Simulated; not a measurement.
# CdH2O2: one candidate structure

Aim: relax CdH2O2 from this start, structure reported for this formula (Cm, No. 8), and see where it ends.

Method: DFT PBE, scalar-relativistic, plane waves, PAW.

## (1) The structure to begin with

The structure is monoclinic, space group Cm (No. 8). Conventional cell: a = 6.530 Å, b = 10.223 Å, c = 3.404 Å, α = 90.00°, β = 119.88°, γ = 90.00°. Cd (site symmetry 1) is surrounded by 6 O at 2.25 to 2.44 Å and 2 H at 2.50 Å. Around H (site symmetry 1) lie 1 O at 0.87 Å. H (site symmetry m) has 1 O at 1.11 Å in its first shell of neighbours. H (site symmetry m) has 1 O at 1.06 Å in its first shell of neighbours. O (site symmetry m) has 4 Cd at 2.36 to 2.44 Å in its first shell of neighbours. Around O (site symmetry 1) lie 1 H at 0.87 Å. O (site symmetry m) has 2 H at 1.06 to 1.11 Å in its first shell of neighbours.

Coordinates:

```cif
data_structure
_symmetry_space_group_name_H-M 'Cm'
_symmetry_Int_Tables_number 8
_cell_length_a 6.5303
_cell_length_b 10.2230
_cell_length_c 3.4040
_cell_angle_alpha 90.000
_cell_angle_beta 119.884
_cell_angle_gamma 90.000
_cell_volume 197.03
loop_
_atom_site_label
_atom_site_type_symbol
_atom_site_symmetry_multiplicity
_atom_site_Wyckoff_symbol
_atom_site_fract_x
_atom_site_fract_y
_atom_site_fract_z
_atom_site_occupancy
Cd1 Cd 4 b 0.00000 0.84746 0.00000 1
H1 H 4 b 0.00000 0.66800 0.50000 1
H2 H 2 a 0.50000 0.00000 0.33200 1
H3 H 2 a 0.33400 0.00000 0.58400 1
O1 O 2 a 0.88500 0.00000 0.37400 1
O2 O 4 b 0.12100 0.72040 0.61600 1
O3 O 2 a 0.31300 0.00000 0.25500 1
```

## (2) Probe: one point at the start

File input.yaml:

```yaml
crystal:
  lattice:
    - [3.265163837, -5.1115, 0.0]
    - [3.265163837, 5.1115, 0.0]
    - [-1.6960470106, 0.0, 2.951377046]
  atoms:
    - { symbol: Cd, position: [0.15254, 0.84746, 0.0] }
    - { symbol: Cd, position: [0.84746, 0.15254, 0.0] }
    - { symbol: H, position: [0.332, 0.668, 0.5] }
    - { symbol: H, position: [0.668, 0.332, 0.5] }
    - { symbol: H, position: [0.5, 0.5, 0.668] }
    - { symbol: H, position: [0.666, 0.666, 0.416] }
    - { symbol: O, position: [0.115, 0.115, 0.626] }
    - { symbol: O, position: [0.1586, 0.5994, 0.384] }
    - { symbol: O, position: [0.5994, 0.1586, 0.384] }
    - { symbol: O, position: [0.687, 0.687, 0.745] }
basis:
  ecutwfc: 420
kpoints:
  mp_grid: { grid: [4, 4, 6] }
hamiltonian:
  xc: pbe
scf:
  occupations: { method: gaussian, width: 0.1 }
  lower_state_search: "off"
output:
  forces: true
  stress: true
  eigenvalues: true
```

Run with:

```sh
> dft run input.yaml --threads 1 --pin off --max-ram 2560MiB --backend cpu --events-out ev --progress --plain --runs-dir out
```

Log (excerpt; [...] marks lines left out):

```text
Warning: RAYON_NUM_THREADS=1 ignored (pool sized by the plan → 1); use --threads N
[...]
Pseudopotentials: kind: paw
Pseudopotential: Cd, paw, valence charge 20, recommended cutoff 420 eV (normal), Cd.paw
Pseudopotential: H, paw, valence charge 1, recommended cutoff 420 eV (normal), H.paw
Pseudopotential: O, paw, valence charge 6, recommended cutoff 420 eV (normal), O.paw
Functional definition: PBE
[...]
Crystal: 10 atoms, lattice volume = 98.516 Å³
Basis set: ecut = 420 eV, 1917 PW (Γ), exchange–correlation on 90×90×48 points (8 copies of the dense FFT grid, shifted against one another)
Bands: 44, of which v1, the nominal top of the filled ones, is band 34 counted from 1 (33 counted from 0)
Symmetry: 2 space group operations
[...]
Entropy (-TS):   -0.001034 eV (-0.103 meV/atom)
Fermi energy:    7.736818 eV
[...]
--- Forces (eV/Å), atoms counted from 1 ---
  atom   1  Cd     0.96513338     1.01726709     0.68221213
  atom   2  Cd     0.96513338    -1.01726709     0.68221213
  atom   3  H      4.33540566    -4.45994874     2.48621698
  atom   4  H      4.33540566     4.45994874     2.48621698
  atom   5  H      2.32712518     0.00000000     0.50654567
  atom   6  H     -1.01383179    -0.00000000     2.23791949
  atom   7  O     -0.32323168    -0.00000000    -0.26766251
  atom   8  O     -4.30682724     4.69172890    -2.50839781
[...]
--- Stress (GPa, compression-positive) ---
        6.210091      -0.000000       8.639596
       -0.000000      18.133917      -0.000000
        8.639597      -0.000000       3.845045
  P = ⅓ Tr σ = 9.3964 GPa (93.964 kbar)
--- Band table (eV; the first three rows and the last of 34) ---
[...]
```

Run time: 15 s. Hardware: 1 thread of Arm Neoverse V1, shared host; peak memory 0.37 GiB.

The probe gives pressure 9.4 GPa, largest force 6.84 eV/Å, gap on this mesh 0.16 eV. With stress or forces this large, a rough relaxation on a coarse mesh goes ahead of the careful one.

(Part 1 of 3 ends here.)
